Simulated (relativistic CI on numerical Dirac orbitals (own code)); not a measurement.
**Pa XXVI (Pa²⁵⁺): levels and lines**

The task is the spectrum of Pa²⁵⁺: levels, purity of their labels, lifetimes and lines; runs with one setting changed show what the result hangs on.

The numbers are computed with relativistic CI on numerical Dirac orbitals (own code) version 4 (Dirac-Coulomb-Breit CI, KLI orbitals optimised for each configuration, model QED (radiative potential, 1s self-energy scaled to tabulated hydrogen-like ionisation energies)), except any that are marked as measured or tabulated.

## 1. What is computed

| Quantity | Value |
| --- | --- |
| ion | Pa²⁵⁺ (Pa XXVI) |
| nuclear charge | 91 |
| electrons | 66 |
| isotope | A = 231 |
| first configuration typed | [Kr] 4d10 4f14 5s2 5p4 |

Outer shells as boxes (Hund's rule):

first configuration typed
```
[Kr] core
4d [↑↓][↑↓][↑↓][↑↓][↑↓]
4f [↑↓][↑↓][↑↓][↑↓][↑↓][↑↓][↑↓]
5s [↑↓]
5p [↑↓][↑ ][↑ ]
```

## 2. CI with the chosen configurations

Input settings:

```ini
atom Pa  Z=91  charge=25  electrons=66
nucleus A=231  rms_radius_fm=5.6995
hamiltonian dirac-coulomb  breit=on  qed=on  c_scale=1
orbitals kli  potential=per-configuration
slater_scale 1
correlation none
mixing on
configurations
  [Kr] 4d10 4f14 5s2 5p4
  [Kr] 4d10 4f14 5s 5p5
  [Kr] 4d10 4f14 5s2 5p3 5d
  [Kr] 4d10 4f14 5p6
  [Kr] 4d10 4f14 5s 5p4 5d
  [Kr] 4d10 4f14 5s2 5p3 5f
  [Kr] 4d10 4f13 5s2 5p5
  [Kr] 4d10 4f14 5s 5p4 5f
  [Kr] 4d10 4f14 5s2 5p3 5g
  [Kr] 4d10 4f14 5p5 5d
  [Kr] 4d10 4f14 5s2 5p3 6s
  [Kr] 4d10 4f14 5s 5p3 5d2
  [Kr] 4d10 4f14 5s 5p4 5g
  [Kr] 4d10 4f14 5s2 5p2 5d 5f
  [Kr] 4d10 4f14 5s2 5p3 6p
  [Kr] 4d10 4f13 5s2 5p4 5d
  [Kr] 4d10 4f14 5p5 6s
  [Kr] 4d10 4f14 5s 5p4 6s
  [Kr] 4d10 4f14 5s2 5p3 6d
  [Kr] 4d10 4f14 5s 5p3 5d 6s
  [Kr] 4d10 4f14 5s2 5p2 5f 6s
  [Kr] 4d10 4f14 5s2 5p2 5d2
  [Kr] 4d10 4f14 5s2 5p 5d3
  [Kr] 4d10 4f14 5s 5p2 5d3
  [Kr] 4d10 4f14 5s2 5p 5d2 5f
  [Kr] 4d10 4f14 5s 5p2 5d2 5f
  [Kr] 4d10 4f14 5p4 5d2
  [Kr] 4d10 4f14 5p3 5d3
  [Kr] 4d10 4f14 5p3 5d2 5f
  [Kr] 4d10 4f13 5p5 5d2
  [Kr] 4d10 4f14 5s2 5p2 5d 6s
  [Kr] 4d10 4f14 5s2 5p 5d2 6s
  [Kr] 4d10 4f14 5s 5p2 5d2 6s
  [Kr] 4d10 4f14 5s2 5p 5d 5f 6s
  [Kr] 4d10 4f14 5s 5p2 5d 5f 6s
  [Kr] 4d10 4f14 5p5 5f
  [Kr] 4d10 4f13 5p6 5f
  [Kr] 4d10 4f14 5s2 5p2 6s2
  [Kr] 4d10 4f14 5s2 5p 5d 6s2
  [Kr] 4d10 4f14 5s 5p2 5d 6s2
  [Kr] 4d10 4f14 5s2 5p 5f 6s2
  [Kr] 4d10 4f14 5s 5p2 5f 6s2
end
```

Started as:

```console
> python run_levels.py task.json out
```

The settings of every run stand in task.json; they run in order.

Main fields of the result record, rounded:

```text
{
  "status": "converged",
  "levels [i, E_cm, J2, conf, term, w_term, jj, w_jj, g, tau_s, breit_cm, qed_cm]": [
    [0, 0, 4, "4f14 5s2 5p4", "3P", 0.6893, "5p3/2^2", 0.9902, 1.346, "-", 0, 0],
    [1, 45170.282, 0, "4f14 5s2 5p4", "1S", 0.6207, "5p3/2^2", 0.9886, "-", 0.205, 8.49, -10.85],
    [2, 486750.53, 2, "4f14 5s2 5p4", "3P", 0.9886, "5p1/2 5p3/2^3", 0.9886, 1.499, 4.161e-07, -5042, 203.4],
    [3, 509063.52, 4, "4f14 5s2 5p4", "1D", 0.6863, "5p1/2 5p3/2^3", 0.9866, 1.15, 7.359e-07, -5128, 196.6],
    [4, 791236.16, 4, "4f14 5s2 5p3 5d", "3D*", 0.306, "5p3/2 5d3/2", 0.9731, 1.051, 1.267e-10, -1607, -1109],
    [5, 804744.34, 0, "4f14 5s2 5p3 5d", "3P*", 0.5887, "5p3/2 5d3/2", 0.9834, "-", 5.819e-08, -1514, -1091],
    [6, 804936.56, 2, "4f14 5s2 5p3 5d", "3D*", 0.288, "5p3/2 5d3/2", 0.9525, 1.148, 5.912e-11, -1601, -1190],
    [7, 809282.09, 6, "4f14 5s2 5p3 5d", "3F*", 0.2811, "5p3/2 5d3/2", 0.9348, 1.126, 4.638e-08, -1768, -1078],
    [8, 886762.08, 8, "4f14 5s2 5p3 5d", "3F*", 0.4815, "5p3/2 5d5/2", 0.9859, 1.267, 0.0001274, -3280, -880.3],
    [9, 891103.6, 4, "4f14 5s2 5p3 5d", "3P*", 0.2871, "5p3/2 5d5/2", 0.8452, 1.291, 1.973e-11, -2959, -1435],
    [10, 957636.07, 6, "4f14 5s2 5p3 5d", "3D*", 0.3626, "5p3/2 5d5/2", 0.8998, 1.181, 2.548e-12, -3336, -901.1],
    [11, 970433.88, 2, "4f14 5s2 5p3 5d", "3D*", 0.3378, "5p3/2 5d5/2", 0.9148, 1.072, 4.56e-12, -3168, -1075],
    [12, 1014348.7, 0, "4f14 5s2 5p4", "3P", 0.6165, "5p3/2^4", 0.9805, "-", 1.619e-07, -1.01e+04, 365.8],
    [13, 1033871.7, 4, "4f14 5s 5p5", "3P*", 0.7859, "5s 5p3/2^3", 0.7859, 1.453, 3.221e-12, -1564, -4222],
    [14, 1090321, 2, "4f14 5s 5p5", "1P*", 0.4354, "5s 5p3/2^3", 0.7875, 1.15, 2.191e-12, -1656, -4295],
    [15, 1256260.4, 2, "4f14 5s2 5p3 5d", "3D*", 0.472, "5p1/2 5p3/2^2 5d3/2", 0.9526, 0.9804, 2.322e-11, -6771, -979.9],
    [16, 1256976.3, 4, "4f14 5s2 5p3 5d", "3F*", 0.4386, "5p1/2 5p3/2^2 5d3/2", 0.9664, 1.039, 1.36e-10, -6895, -897.2],
    [17, 1257244.1, 0, "4f14 5s2 5p3 5d", "5D*", 0.4991, "5p1/2 5p3/2^2 5d3/2", 0.9439, "-", 8.439e-11, -6844, -976.8],
    [18, 1274707.5, 6, "4f14 5s2 5p3 5d", "3F*", 0.3427, "5p1/2 5p3/2^2 5d3/2", 0.9378, 1.099, 7.206e-11, -7049, -889.6],
    [19, 1296543.5, 8, "4f14 5s2 5p3 5d", "3G*", 0.5095, "5p1/2 5p3/2^2 5d3/2", 0.9766, 1.063, 1.975e-06, -7082, -896.2],
    [20, 1323585.3, 4, "4f14 5s2 5p3 5d", "3F*", 0.6182, "5p1/2 5p3/2^2 5d3/2", 0.9387, 0.8382, 1.25e-11, -6934, -909.1],
    [21, 1343113.5, 6, "4f14 5s2 5p3 5d", "3D*", 0.5884, "5p1/2 5p3/2^2 5d5/2", 0.9214, 1.356, 1.136e-11, -8387, -706.7],
    [22, 1346863.6, 8, "4f14 5s2 5p3 5d", "5D*", 0.5131, "5p1/2 5p3/2^2 5d5/2", 0.9825, 1.298, 5.563e-07, -8476, -691.1],
    [23, 1365273.3, 2, "4f14 5s2 5p3 5d", "3D*", 0.3365, "5p1/2 5p3/2^2 5d5/2", 0.5538, 1.079, 1.544e-12, -7664, -998.8],
    [24, 1367037.7, 4, "4f14 5s2 5p3 5d", "3P*", 0.3924, "5p1/2 5p3/2^2 5d3/2", 0.8741, 1.28, 7.477e-13, -6865, -1071],
    "... 375 more rows left out ..."
  ],
  "lines, the strongest and those to the lowest levels [upper, lower, type, S_au, A_per_s, branching]": [
    [2, 0, "M1", 1.643, 1.704e+06, 0.7089],
    [2, 0, "E2", 0.1512, 1.543e+05, 0.06419],
    [2, 1, "M1", 0.7045, 5.454e+05, 0.2269],
    [3, 0, "M1", 1.498, 1.066e+06, 0.7843],
    [3, 0, "E2", 0.3214, 2.461e+05, 0.1811],
    [3, 1, "E2", 0.09754, 4.693e+04, 0.03454],
    [8, 0, "M2", 0.0003136, 2140, 0.2726],
    [12, 2, "M1", 1.181, 4.68e+06, 0.7578],
    [25, 0, "E1", 1.702, 1.259e+12, 0.9991],
    [115, 7, "E1", 2.143, 1.69e+12, 0.8789],
    [128, 8, "E1", 2.195, 1.283e+12, 0.9766],
    [136, 8, "E1", 1.726, 8.672e+11, 0.9756],
    [190, 19, "E1", 3.238, 9.263e+11, 0.8225],
    [217, 35, "E1", 3.914, 1.012e+12, 0.8352],
    [221, 36, "E1", 3.66, 1.271e+12, 0.7238],
    [281, 29, "E1", 1.714, 7.606e+11, 0.6446],
    [304, 27, "E1", 2.444, 1.141e+12, 0.9659],
    [342, 29, "E1", 1.619, 6.754e+11, 1]
  ],
  "n_levels_all": 9481,
  "total_energy [Ha]": -26967.458541,
  "configurations [conf, odd, states, E_av_cm, breit_Ha, qed_Ha, corr_Ha]": [
    ["4f14 5s2 5p4", 0, 15, 361640, 35.93, 25.34, "-"],
    ["4f14 5s 5p5", 1, 12, 1.26073e+06, 35.94, 25.32, "-"],
    ["4f14 5s2 5p3 5d", 1, 200, 1.40226e+06, 35.91, 25.34, "-"],
    ["4f14 5p6", 0, 1, 2.21473e+06, 35.94, 25.3, "-"],
    ["4f14 5s 5p4 5d", 0, 300, 2.27906e+06, 35.92, 25.32, "-"],
    ["4f14 5s2 5p3 5f", 0, 280, 2.44768e+06, 35.9, 25.34, "-"],
    ["4f13 5s2 5p5", 0, 84, 2.07826e+06, 35.97, 25.35, "-"],
    ["4f14 5s 5p4 5f", 1, 420, 3.32824e+06, 35.9, 25.32, "-"],
    ["4f14 5s2 5p3 5g", 1, 360, 3.327e+06, 35.9, 25.34, "-"],
    ["4f14 5p5 5d", 1, 60, 3.2108e+06, 35.92, 25.29, "-"],
    ["4f14 5s2 5p3 6s", 1, 40, 2.503e+06, 35.91, 25.35, "-"],
    ["4f14 5s 5p3 5d2", 1, 1800, 3.31363e+06, 35.89, 25.31, "-"],
    ["4f14 5s 5p4 5g", 0, 540, 4.2093e+06, 35.9, 25.32, "-"],
    ["4f14 5s2 5p2 5d 5f", 1, 2100, 3.49443e+06, 35.88, 25.34, "-"],
    "... 28 more rows left out ..."
  ],
  "radial 4f14 5s2 5p4 [Ha, bohr]": {"<r^-3>(5p)": 659.68, "<r^1>(5p)": 0.69524, "<r^2>(5p)": 0.5403, "<r^4>(5p)": 0.40103, "F2(5p,5p)": 0.69139, "zeta(5p)": 1.5213},
  "radial 4f14 5s 5p5 [Ha, bohr]": {"<r^1>(5s)": 0.64147, "<r^2>(5s)": 0.45838, "<r^4>(5s)": 0.28618, "<r^-3>(5p)": 660.01, "<r^1>(5p)": 0.69508, "<r^2>(5p)": 0.54009, "<r^4>(5p)": 0.40083, "G1(5s,5p)": 0.88868, "zeta(5p)": 1.5164},
  "ionisation_energy [eV]": 737.772
}
```

Run time: 11 s. Hardware: 1 thread of Intel Xeon 6975P-C (Granite Rapids), shared host.

Lowest levels:

| level | energy (eV) | LS purity (%) | jj purity (%) | radiative lifetime (s) |
| --- | --- | --- | --- | --- |
| 5p4 [5p3/2^2] J=2 | 0.00 | 69 | 99 | - |
| 5p4 [5p3/2^2] J=0 | 5.60 | 62 | 99 | 0.2 |
| 5p4 3P1 | 60.35 | 99 | 99 | 4.2e-07 |
| 5p4 [5p1/2 5p3/2^3] J=2 | 63.12 | 69 | 99 | 7.4e-07 |
| 5p3 5d [5p3/2 5d3/2] J=2° | 98.10 | 31 | 97 | 1.3e-10 |
| 5p3 5d [5p3/2 5d3/2] J=0° | 99.78 | 59 | 98 | 5.8e-08 |
| 5p3 5d [5p3/2 5d3/2] J=1° | 99.80 | 29 | 95 | 5.9e-11 |
| 5p3 5d [5p3/2 5d3/2] J=3° | 100.34 | 28 | 93 | 4.6e-08 |
| 5p3 5d [5p3/2 5d5/2] J=4° | 109.94 | 48 | 99 | 0.00013 |
| 5p3 5d [5p3/2 5d5/2] J=2° | 110.48 | 29 | 85 | 2e-11 |
| 5p3 5d [5p3/2 5d5/2] J=3° | 118.73 | 36 | 90 | 2.5e-12 |
| 5p3 5d [5p3/2 5d5/2] J=1° | 120.32 | 34 | 91 | 4.6e-12 |
| 5p4 [5p3/2^4] J=0 | 125.76 | 62 | 98 | 1.6e-07 |
| 5s 5p5 3P°2 | 128.18 | 79 | 79 | 3.2e-12 |

Where the configurations lie:

| configuration | levels among the lowest 60 | parity | lowest (eV) | highest (eV) |
| --- | --- | --- | --- | --- |
| 5p4 | 5 | even | 0.00 | 125.76 |
| 5p3 5d | 33 | odd | 98.10 | 230.49 |
| 5s 5p5 | 4 | odd | 128.18 | 197.76 |
| 5p2 5d2 | 6 | even | 198.99 | 214.03 |
| 5s 5p4 5d | 11 | even | 221.09 | 230.15 |
| 4f13 5s2 5p5 | 1 | even | 230.69 | 230.69 |

Strongest E1 lines among the lowest 400 of 9481 levels, by gA:

| upper | lower | wavelength (nm) | A (1/s) |
| --- | --- | --- | --- |
| 5p2 5d2 [5p3/2^2 5d3/2 5d5/2] J=5 (ii) | 5p3 5d [5p1/2 5p3/2^2 5d5/2] J=4° (ii) | 7.335 | 1.14e+12 |
| 5p2 5d2 [5p1/2 5p3/2 5d3/2^2] J=3 (ii) | 5p3 5d [5p3/2 5d3/2] J=3° | 7.160 | 1.69e+12 |
| 5p2 5d2 [5p1/2 5p3/2 5d3/2 5d5/2] J=4 (iv) | 5p3 5d [5p3/2 5d5/2] J=4° | 7.276 | 1.28e+12 |
| 5p3 5f 1H5 | 5p3 5d [5p1/2 5p3/2^2 5d3/2] J=4° | 8.635 | 9.26e+11 |
| 5p2 5d2 3G5 + 3H | 5p3 5d [5p3/2 5d5/2] J=4° | 7.157 | 8.67e+11 |
| 5p3 5f 1G4 + 5p2 5d2 3H | 5p3 5d [5p1/2 5p3/2^2 5d5/2] J=3° (iii) | 9.548 | 1.01e+12 |
| 5p3 5f 1F3 + 3D | 5p3 5d [5p1/2 5p3/2^2 5d5/2] J=2° (iii) | 9.412 | 1.27e+12 |
| 5p3 5d [5p1/2 5p3/2^2 5d3/2] J=3° (ii) | 5p4 [5p3/2^2] J=2 | 7.314 | 1.26e+12 |
| 5p2 5d2 3H6 (iii) | 5p3 5d 3G°5 | 7.202 | 6.75e+11 |
| 5p2 5d2 [5p3/2^2 5d3/2 5d5/2] J=5 | 5p3 5d 3G°5 | 7.460 | 7.61e+11 |

(Continued in part 2 of 2.)
